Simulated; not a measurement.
# Al₂O₃: a line through a two-coordinate scan, part 2 of 2

Aim: follow the energy of Al2O3 (P-6m2, No. 187; 5 atoms in the cell) along one coordinate, amplitude of mode 1 (21i cm⁻¹), with the other held at amplitude of mode 2 (21i cm⁻¹) = −0.059 Å.

DFT PBE+D3(BJ), scalar-relativistic, plane waves, PAW. The steps go on from the part before.

### 7 The run at (−0.059 Å, −0.059 Å)

input.yaml

```yaml
crystal:
  lattice:
    - [2.8672459762, 0.0, 0.0]
    - [-1.4336229881, 2.4831078543, 0.0]
    - [0.0, 0.0, 7.295768275]
  atoms:
    - { symbol: Al, position: [-0.0321824467, -0.0235591861, 0.1907631348] }
    - { symbol: Al, position: [0.0321824467, 0.0235591861, 0.8092368652] }
    - { symbol: O, position: [0.3038647866, 0.6450941933, 0.2841164479] }
    - { symbol: O, position: [0.6666666667, 0.3333333333, 0.0] }
    - { symbol: O, position: [0.36280188, 0.6882391401, 0.7158835521] }
basis:
  ecutwfc: 520.0
kpoints:
  mp_grid: { grid: [9, 9, 4] }
hamiltonian:
  xc: pbe
  dispersion: d3bj
scf:
  occupations: { method: gaussian, width: 0.05 }
output:
  forces: true
  stress: true
  eigenvalues: true
```

On the command line:

```console
> dft run input.yaml --threads 1 --pin off --max-ram 2048MiB --backend cpu --events-out ev --progress --plain --runs-dir out
```

Output, cut to the lines that bear on the results:

```text
Warning: RAYON_NUM_THREADS=1 ignored (pool sized by the plan → 1); use --threads N
[...]
Pseudopotentials: kind: paw
Pseudopotential: Al, paw, valence charge 3, recommended cutoff 420 eV (normal), Al.paw
Pseudopotential: O, paw, valence charge 6, recommended cutoff 420 eV (normal), O.paw
Functional definition: PBE
[...]
Crystal: 5 atoms, lattice volume = 51.944 Å³
Basis set: ecut = 520 eV, 1419 PW (Γ), exchange–correlation on 48×48×120 points (8 copies of the dense FFT grid, shifted against one another)
Bands: 17, of which v1, the nominal top of the filled ones, is band 12 counted from 1 (11 counted from 0)
Symmetry: 1 space group operations
Space group: P1 (ITA 1), of the structure as read, at distance tolerance 3.7e-5 Å
k-points: 163 of 324 (time reversal used)
[...]
SCF iter   1: F=—  HF=-2784.753605 eV  |F-HF|=—  |Δ(HF+E_count)|=         —  Δρ=3.32e-3  dr2=1.10e-2  ethr=1.77e-3  ⟨swp⟩=6.4  Hψ=17175  notcnv=0
[...]
SCF converged after 7 iterations
Free energy (F): -2784.751990 eV
[...]
E sigma→0 (E₀):  -2784.751990 eV
Fermi energy:    7.389994 eV
[...]
--- Forces (eV/Å), atoms counted from 1 ---
  atom   1  Al    -0.00379087    -0.00076774     0.00325064
  atom   2  Al    -0.00229190     0.00073540    -0.00625063
  atom   3  O      0.00619013    -0.00144224     0.01057190
  atom   4  O     -0.00915985     0.00005025     0.00205132
  atom   5  O      0.00905234     0.00142415    -0.00962337
[...]
--- Stress (GPa, compression-positive) ---
        0.211451       0.087117       0.111607
        0.087117       0.210636       0.111559
        0.111605       0.111565       0.109416
  P = ⅓ Tr σ = 0.1772 GPa (1.772 kbar)
--- Band table (eV; the first three rows and the last of 163) ---
  k-point 0: bands = ["-13.9093", "-12.7786", "-11.6857", "-0.0857", "2.4263", "3.4099", "3.4141", "3.6953", "3.6958", "4.3332", "4.3333", "4.9881", "9.6794", "12.6730", "13.4619", "16.8904"]
[...]
```

Wall time 15 s (1 thread of Arm Neoverse V2, shared host); peak memory 0.46 GiB.

Energy on the map's scale: −0.37 meV.

### 8 Point (0.000 Å, −0.059 Å)

input.yaml

```yaml
crystal:
  lattice:
    - [2.8672459762, 0.0, 0.0]
    - [-1.4336229881, 2.4831078543, 0.0]
    - [0.0, 0.0, 7.295768275]
  atoms:
    - { symbol: Al, position: [-0.011779593, -0.0235591861, 0.1907631348] }
    - { symbol: Al, position: [0.011779593, 0.0235591861, 0.8092368652] }
    - { symbol: O, position: [0.3225470966, 0.6450941933, 0.2841164479] }
    - { symbol: O, position: [0.6666666667, 0.3333333333, 0.0] }
    - { symbol: O, position: [0.34411957, 0.6882391401, 0.7158835521] }
basis:
  ecutwfc: 520.0
kpoints:
  mp_grid: { grid: [9, 9, 4] }
hamiltonian:
  xc: pbe
  dispersion: d3bj
scf:
  occupations: { method: gaussian, width: 0.05 }
output:
  forces: true
  stress: true
  eigenvalues: true
```

On the command line:

```console
> dft run input.yaml --threads 1 --pin off --max-ram 2048MiB --backend cpu --events-out ev --progress --plain --runs-dir out
```

Output, cut to the lines that bear on the results:

```text
Warning: RAYON_NUM_THREADS=1 ignored (pool sized by the plan → 1); use --threads N
[...]
[... 4 set-up lines as earlier in the session ...]
[...]
Crystal: 5 atoms, lattice volume = 51.944 Å³
Basis set: ecut = 520 eV, 1419 PW (Γ), exchange–correlation on 48×48×120 points (8 copies of the dense FFT grid, shifted against one another)
Bands: 17, of which v1, the nominal top of the filled ones, is band 12 counted from 1 (11 counted from 0)
Symmetry: 2 space group operations
Space group: Cm (ITA 8), of the structure as read, at distance tolerance 3.7e-5 Å
k-points: 95 of 324 (time reversal used)
[...]
SCF iter   1: F=—  HF=-2784.753472 eV  |F-HF|=—  |Δ(HF+E_count)|=         —  Δρ=3.32e-3  dr2=1.11e-2  ethr=1.77e-3  ⟨swp⟩=6.5  Hψ=10011  notcnv=0
[...]
SCF converged after 7 iterations
Free energy (F): -2784.751838 eV
[...]
E sigma→0 (E₀):  -2784.751838 eV
Fermi energy:    7.390618 eV
[...]
--- Forces (eV/Å), atoms counted from 1 ---
  atom   1  Al     0.00000000    -0.00036005     0.00296438
  atom   2  Al     0.00000000     0.00338566    -0.00146401
  atom   3  O      0.00000000    -0.00518855     0.00543925
  atom   4  O      0.00000000     0.00461427    -0.00101928
  atom   5  O      0.00000000    -0.00245142    -0.00591821
[...]
--- Stress (GPa, compression-positive) ---
        0.078608       0.000000       0.000000
        0.000000       0.166293       0.103846
        0.000000       0.103852       0.053103
  P = ⅓ Tr σ = 0.0993 GPa (0.993 kbar)
--- Band table (eV; the first three rows and the last of 95) ---
  k-point 0: bands = ["-13.9078", "-12.7778", "-11.6848", "-0.0825", "2.4265", "3.4124", "3.4146", "3.6956", "3.6959", "4.3340", "4.3340", "4.9885", "9.6799", "12.6691", "13.4679", "16.8912"]
[...]
```

Run time: 8.9 s. Hardware: 1 thread of Arm Neoverse V2, shared host; peak memory 0.39 GiB.

Energy on the map's scale: −0.2 meV.

### 9 Variant: ecutwfc 350 eV

input.yaml: that of step 8 with these lines changed.

```diff
@@ -12,3 +12,3 @@
 basis:
-  ecutwfc: 520.0
+  ecutwfc: "350 eV"
 kpoints:
@@ -22,3 +22,3 @@
   forces: true
+  eigenvalues: true
   stress: true
-  eigenvalues: true
```

On the command line:

```console
> dft run input.yaml --threads 1 --pin off --max-ram 2048MiB --backend cpu --events-out ev --progress --plain --runs-dir out
```

Output, cut to the lines that bear on the results:

```text
Warning: basis.ecutwfc = 350 eV is below the records' recommended 420 eV, and the density's cutoff is lower with it unless basis.ecutrho_ratio is high enough to keep the records' density cutoff: compare with a run at a higher cutoff
Warning: RAYON_NUM_THREADS=1 ignored (pool sized by the plan → 1); use --threads N
[...]
[... 4 set-up lines as earlier in the session ...]
[...]
Crystal: 5 atoms, lattice volume = 51.944 Å³
Basis set: ecut = 350 eV, 773 PW (Γ), exchange–correlation on 36×36×90 points (8 copies of the dense FFT grid, shifted against one another)
Bands: 17, of which v1, the nominal top of the filled ones, is band 12 counted from 1 (11 counted from 0)
[... 2 set-up lines as earlier in the session ...]
k-points: 95 of 324 (time reversal used)
[...]
SCF iter   7: F=-2784.466685 eV  HF=-2784.466685 eV  |F-HF|=1.43e-8  |Δ(HF+E_count)|=   2.10e-7  Δρ=7.65e-6  dr2=2.85e-8  ethr=4.17e-10  ⟨swp⟩=4.4  Hψ=7881  notcnv=0
[...]
SCF converged after 7 iterations
Free energy (F): -2784.466685 eV
[...]
E sigma→0 (E₀):  -2784.466685 eV
Fermi energy:    7.383617 eV
[...]
--- Forces (eV/Å), atoms counted from 1 ---
  atom   1  Al     0.00000000    -0.00032047     0.03216554
  atom   2  Al     0.00000000     0.00234583    -0.03079239
  atom   3  O      0.00000000    -0.00829245    -0.01299598
  atom   4  O      0.00000000     0.00534940    -0.00085970
  atom   5  O      0.00000000     0.00091228     0.01248094
[...]
--- Stress (GPa, compression-positive) ---
        0.065621       0.000000       0.000000
        0.000000       0.147936       0.063074
        0.000000       0.063080      -0.027193
  P = ⅓ Tr σ = 0.0621 GPa (0.621 kbar)
--- Band table (eV; the first three rows and the last of 95) ---
  k-point 0: bands = ["-13.9234", "-12.7949", "-11.7043", "-0.0803", "2.4337", "3.4077", "3.4099", "3.6944", "3.6949", "4.3304", "4.3307", "4.9969", "9.6655", "12.6669", "13.4602", "16.8954"]
[...]
```

Run time: 5.5 s. Hardware: 1 thread of Arm Neoverse V2, shared host; peak memory 0.32 GiB.

```
    run     ending   energy change  pressure (GPa)  gap (eV)  force (eV/Å)  cycles   time
 step 8  converged               0             0.1      4.58          0.01       7  8.9 s
variant  converged  +57.0 meV/atom             0.1      4.56          0.03       7  5.5 s
```

Changing the cutoff moves the energy by +57.0 meV/atom, and the largest force goes from 0.01 to 0.03 eV/Å. The lower cutoff gives the higher energy: the smaller basis describes the state less well. The log warns that the cutoff is under what these potentials recommend, so the shift is basis error. Cost: 5.5 s against 8.9 s. The variant is not converged in its settings.

### 10 The line in numbers

The summary covers parts 1 to 2.

```
amplitude of mode 1 (21i cm⁻¹), largest displacement (Å)  step  energy (meV)  slope (meV per Å)  pressure (GPa)  largest force on an atom (eV/Å)
                                                  −0.234     3           4.6               −104            1.35                            0.126
                                                  −0.175     5           0.6                −37            0.80                            0.063
                                                  −0.117     6         −0.45                 −4            0.41                            0.031
                                                  −0.059     7         −0.37                  4            0.18                            0.013
                                                   0.000     8          −0.2                  0            0.10                            0.008
                                                   0.059     –         −0.37                 −4            0.18                            0.013
                                                   0.117     –         −0.45                  4            0.41                            0.031
                                                   0.175     –           0.6                 37            0.80                            0.063
                                                   0.234     –           4.6                104            1.35                            0.126
```

Energies count from the relaxed high-symmetry cell. Rows without a step come from runs not printed here or follow by symmetry. Slopes come from the forces (and the stress, where the cell changes), not from differences of energies.

```
                                                                         run                                                                                              outcome
step 4, run with ecutwfc 18.4 Ry, preconditioner kerker_dos (against step 3)  +1.11 eV/atom; the pressure goes from 1.4 to 3.3 GPa; the gap on the mesh goes from 4.58 to 4.30 eV
                            step 9, run with ecutwfc 350 eV (against step 8)                                        +57.0 meV/atom; the largest force goes from 0.01 to 0.03 eV/Å
```

In words: The lowest point of the line is at −0.117 Å, −0.45 meV from the zero. The line crosses 2 dips, all of one depth. Energies and slopes round the minimum, fitted together, put the minimum at −0.1006 Å, with a curvature of about 210 meV per Å². The highest point computed, at −0.234 Å, lies 5.0 meV above the lowest. This is one cut through a surface in two coordinates; the map's lowest point lies off it. The reference is no minimum along the unstable mode, and wells on the map were not tested along the other modes.

The gaps are Kohn-Sham values of a semilocal functional, not quasiparticle or optical gaps. Such gaps usually fall short of the measured ones.
